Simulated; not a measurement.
Crystal: TaV.

```
Ta V
1.0
     1.60670   -2.30777    0.00000
     1.60670    2.30777    0.00000
     0.00000    0.00000    4.34136
Ta V
1 1
Direct
  0.00000 0.00000 0.00000
  0.50000 0.50000 0.50000
```

The cell comes from a database or a generator and needn't be the stable form of this composition.

Program: an electronic-structure code. Alike in all runs: potentials or basis all-electron LAPW, scalar-relativistic; spin collinear, ferromagnetic start; cell as given; k mesh 10 × 10 × 6; cutoff (eV) 274; basis error allowed 0.001 eV/atom.

Q: Order these runs on this cell by their pressure, lowest first.
A. level PBE; smearing gaussian 0.05 eV
B. level RPBE; smearing gaussian 0.1 eV
C. level PBEsol+D4+U; U Ta d U = 5.3 eV, V d U = 8 eV; smearing methfessel-paxton 0.1 eV
D. level LDA; smearing gaussian 0.1 eV

A: D (-12.2 GPa), A (-0.1 GPa), B (3.6 GPa), C (38.2 GPa).

Caveats: the starting moments weren't kept (some runs); the magnetic state may not be the lowest (some runs); the pressure on the cell as given is tens of GPa (some runs); U is the effective U less J, on atomic orbitals that reach past the spheres (some runs); pairwise dispersion overbinds metals, which lowers pressure and volume (some runs); the U is typed as a test and isn't derived for this compound (some runs).

Time and hardware: 4 timed runs behind this (inputs of 2 atoms) took 79 s to 5.4 min of wall time each, on 2 threads of Intel Xeon at 2.7 GHz. Of these: LDA single point, 79 s; PBE single point, 1.8 min; RPBE single point, 2 min. This isn't a like-for-like benchmark. The hosts were shared, so the times are rough. The program was a development build.
